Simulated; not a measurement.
# TiSiH₃+ (triplet): correlated methods under varied settings, part 2 of 2

Gaussian basis; the settings change from run to run. Earlier steps stand in the parts before.

**6. BCCD(T) on ROHF/6-31G***

in.yaml

```yaml
crystal:
  periodic: [false, false, false]
  atoms:
    - {symbol: Ti, position_ang: [-1.046109, 0.019282, 0.028665]}
    - {symbol: Si, position_ang: [1.565489, -0.028855, -0.042897]}
    - {symbol: H, position_ang: [1.993583, -1.452767, -0.048563]}
    - {symbol: H, position_ang: [2.066123, 0.675798, 1.166918]}
    - {symbol: H, position_ang: [1.998760, 0.665300, -1.284367]}
basis:
  gaussian: {orbitals: "6-31G*", point_charges: [{charge: 1.00, position_ang: [6.708, 0.253, -0.598]}]}
total_charge: 1
magnetization: {spin_polarized: false, initial_magnetization: 2}
correlation: {method: bccd_t, electrons: outside_noble_gas, diis_vectors: 1}
output: {forces: true}
```

Launch:

```bash
$ dft run in.yaml --threads 1 --pin off --events-out ev --progress --plain --max-ram 2393MiB
```

The log of the run:

```text
Functional definition: HF
  name "HF"
  cite "Fock, Z. Phys. 61, 126 (1930) doi:10.1007/BF01340294"
  parent pbe
  exchange = exact_x
  correlation = 0
629 factors; integrals over basis functions are off by at most 7.8e-4 eV
mean field evaluation 1: about -30973.5541 eV, gradient 3.4e1 eV
mean field evaluation 2: about -30973.5979 eV, gradient 3.4e1 eV
mean field evaluation 4: about -30983.5198 eV, gradient 7.0e0 eV
mean field evaluation 8: about -30984.9519 eV, gradient 1.8e0 eV
mean field evaluation 16: about -30985.4243 eV, gradient 4.2e-1 eV
mean field evaluation 32: about -30985.4297 eV, gradient 4.7e-2 eV
mean field evaluation 64: about -30982.8007 eV, gradient 2.1e1 eV
mean field evaluation 96: about -30985.4781 eV, gradient 1.6e-1 eV
mean field evaluation 128: about -30985.4736 eV, gradient 8.4e-2 eV
mean field evaluation 160: about -30985.4721 eV, gradient 1.5e0 eV
mean field evaluation 192: about -30985.4560 eV, gradient 4.9e-1 eV
mean field evaluation 224: about -30985.4805 eV, gradient 8.1e-3 eV
mean field evaluation 256: about -30985.4739 eV, gradient 8.8e-2 eV
mean field evaluation 288: about -30984.4872 eV, gradient 1.8e0 eV
mean field evaluation 320: about -30985.2556 eV, gradient 1.9e0 eV
mean field evaluation 352: about -30985.4649 eV, gradient 2.5e-1 eV
mean field evaluation 384: about -30985.4554 eV, gradient 4.1e-3 eV
mean field evaluation 416: about -30985.0409 eV, gradient 1.1e0 eV
mean field evaluation 448: about -30985.4285 eV, gradient 9.4e-2 eV
mean field evaluation 480: about -30985.2031 eV, gradient 5.1e-2 eV
mean field evaluation 512: about -30984.8846 eV, gradient 1.5e0 eV
mean field evaluation 544: about -30982.0522 eV, gradient 6.4e0 eV
mean field evaluation 576: about -30978.2899 eV, gradient 1.9e1 eV
mean field evaluation 608: about -30985.2039 eV, gradient 4.4e-1 eV
mean field evaluation 640: about -30985.3514 eV, gradient 9.6e-1 eV
mean field evaluation 672: about -30985.4284 eV, gradient 5.4e-2 eV
mean field evaluation 704: about -30985.4291 eV, gradient 6.7e-3 eV
mean field evaluation 736: about -30985.2033 eV, gradient 1.8e-2 eV
mean field evaluation 768: about -30981.1661 eV, gradient 1.1e0 eV
mean field evaluation 800: about -30985.1135 eV, gradient 3.4e0 eV
mean field evaluation 832: about -30985.2961 eV, gradient 8.3e-3 eV
mean field evaluation 864: about -30980.6794 eV, gradient 4.3e0 eV
mean field evaluation 896: about -30981.1542 eV, gradient 1.9e0 eV
mean field evaluation 928: about -30981.7300 eV, gradient 7.3e-1 eV
mean field evaluation 960: about -30980.3603 eV, gradient 5.2e0 eV
mean field evaluation 992: about -30981.9782 eV, gradient 1.1e0 eV
mean field evaluation 1024: about -30982.3877 eV, gradient 1.5e1 eV
mean field evaluation 1056: about -30985.4803 eV, gradient 9.1e-4 eV
mean field evaluation 1088: about -30985.1293 eV, gradient 8.3e-1 eV
mean field evaluation 1120: about -30985.4215 eV, gradient 2.4e-1 eV
mean field evaluation 1152: about -30985.4291 eV, gradient 2.4e-4 eV
mean field evaluation 1184: about -30985.1575 eV, gradient 1.2e0 eV
mean field evaluation 1216: about -30985.4258 eV, gradient 1.7e0 eV
mean field evaluation 1248: about -30985.4803 eV, gradient 2.1e-4 eV
mean field evaluation 1280: about -30981.7302 eV, gradient 7.5e0 eV
mean field -30985.48029577 eV, -1138.6953981567 hartree, gradient 3.0e-8 eV, S^2 2.000000; 29 other end points of the search recorded, 0 dependent functions left out
[... 8 lines left out ...]
determinant -30985.48029577 eV, -1138.6953981567 hartree, with singles and doubles -30989.01473675 eV, -1138.8252864668 hartree
determinant -30985.45543756 eV, -1138.6944846343 hartree, with singles and doubles -30988.98465253 eV, -1138.8241808923 hartree
determinant -30985.42960174 eV, -1138.6935351853 hartree, with singles and doubles -30988.97449542 eV, -1138.8238076253 hartree
determinant -30985.42913939 eV, -1138.6935181944 hartree, with singles and doubles -30988.97393225 eV, -1138.8237869293 hartree
determinant -30985.42830666 eV, -1138.6934875922 hartree, with singles and doubles -30988.97231370 eV, -1138.8237274485 hartree
determinant -30985.29607576 eV, -1138.6886281963 hartree, with singles and doubles -30988.90400919 eV, -1138.8212173041 hartree
determinant -30985.29605074 eV, -1138.6886272766 hartree, with singles and doubles -30988.90398128 eV, -1138.8212162786 hartree
determinant -30985.20376612 eV, -1138.6852358796 hartree, with singles and doubles -30988.87003336 eV, -1138.8199687155 hartree
determinant -30985.20316021 eV, -1138.6852136125 hartree, with singles and doubles -30988.86929928 eV, -1138.8199417386 hartree
determinant -30984.44438601 eV, -1138.6573291751 hartree, with singles and doubles -30988.20426932 eV, -1138.7955023382 hartree
determinant -30985.48029577 eV, -1138.6953981567 hartree, with singles and doubles -30989.04096747 eV, -1138.8262504282 hartree
determinant -30985.45543756 eV, -1138.6944846343 hartree, with singles and doubles -30989.00997866 eV, -1138.8251116103 hartree
determinant -30985.42960174 eV, -1138.6935351853 hartree, with singles and doubles -30989.00453759 eV, -1138.8249116547 hartree
determinant -30985.42913939 eV, -1138.6935181944 hartree, with singles and doubles -30989.00394465 eV, -1138.8248898645 hartree
determinant -30985.42830666 eV, -1138.6934875922 hartree, with singles and doubles -30989.00273775 eV, -1138.8248455118 hartree
determinant -30985.29607576 eV, -1138.6886281963 hartree, with singles and doubles -30988.93180250 eV, -1138.8222386896 hartree
determinant -30985.29605074 eV, -1138.6886272766 hartree, with singles and doubles -30988.93175064 eV, -1138.8222367838 hartree
determinant -30985.20376612 eV, -1138.6852358796 hartree, with singles and doubles -30988.96116993 eV, -1138.8233179226 hartree
determinant -30985.20316021 eV, -1138.6852136125 hartree, with singles and doubles -30988.96067443 eV, -1138.8232997132 hartree
[... 1 line left out ...]
14 core orbitals not correlated: weight in the atoms' cores, before any rotation towards them, 1.000 or more for the frozen orbitals, at most 0.000 for the correlated occupied ones
[... 1 line left out ...]
second order -2.77067636 eV of doubles, -0.00549101 eV of singles
[... 393 lines left out ...]
perturbative correction -0.10081816 eV, -0.0037049992 hartree
[... 1 line left out ...]
Total energy: -30989.13663786 eV, -1138.8297662501 hartree
Atom 0 at    -1.046109     0.019282     0.028665 Å, force    -0.672232     0.003779     0.027783 eV/Å
Atom 1 at     1.565489    -0.028855    -0.042897 Å, force    -0.173854    -0.021948     0.033127 eV/Å
Atom 2 at     1.993583    -1.452767    -0.048563 Å, force     0.215836    -0.081664    -0.013503 eV/Å
Atom 3 at     2.066123     0.675798     1.166918 Å, force     0.222728     0.046444     0.060136 eV/Å
Atom 4 at     1.998760     0.665300    -1.284367 Å, force     0.228265     0.048150    -0.093118 eV/Å
Dipole moment:    -1.899632     0.022734     0.065762 e Å
```

It took 2 min on 1 thread of Intel Xeon 6975P-C, shared host; peak memory 0.34 GiB.

From the report: correlation -3.6563 eV; largest double amplitude 0.05.

**7. All runs side by side**

```csv
level,correlated,functions,energy (eV),time
BCCD(T) on UHF/def2-SVP (relativity set),outside noble gas,64,-31103.8515,4 s
BCCD/STO-3G (on PBE orbitals),all,30,-30666.5117,12 s
HF (ROHF)/6-31G,,48,-30986.0018,5.5 s
CCSD(T) on UHF/def2-SVP,valence,64,-30992.7629,30 s
BCCD(T) on ROHF/6-31G* (beside a point charge),outside noble gas,61,-30989.1366,2 min
```

**8. Summary of results**

The summary covers parts 1 to 2.

| quantity | value |
| --- | --- |
| runs | 5 |
| quickest | BCCD(T) on UHF/def2-SVP (relativity set), 4 s |
| slowest | BCCD(T) on ROHF/6-31G* (beside a point charge), 2 min |

**Reading.** Total energies in different bases, with other cores or another treatment of relativity can't be set against each other. BCCD(T) on ROHF/6-31G* (beside a point charge) took 31 times as long as BCCD(T) on UHF/def2-SVP (relativity set); the jobs differ in more than the method.
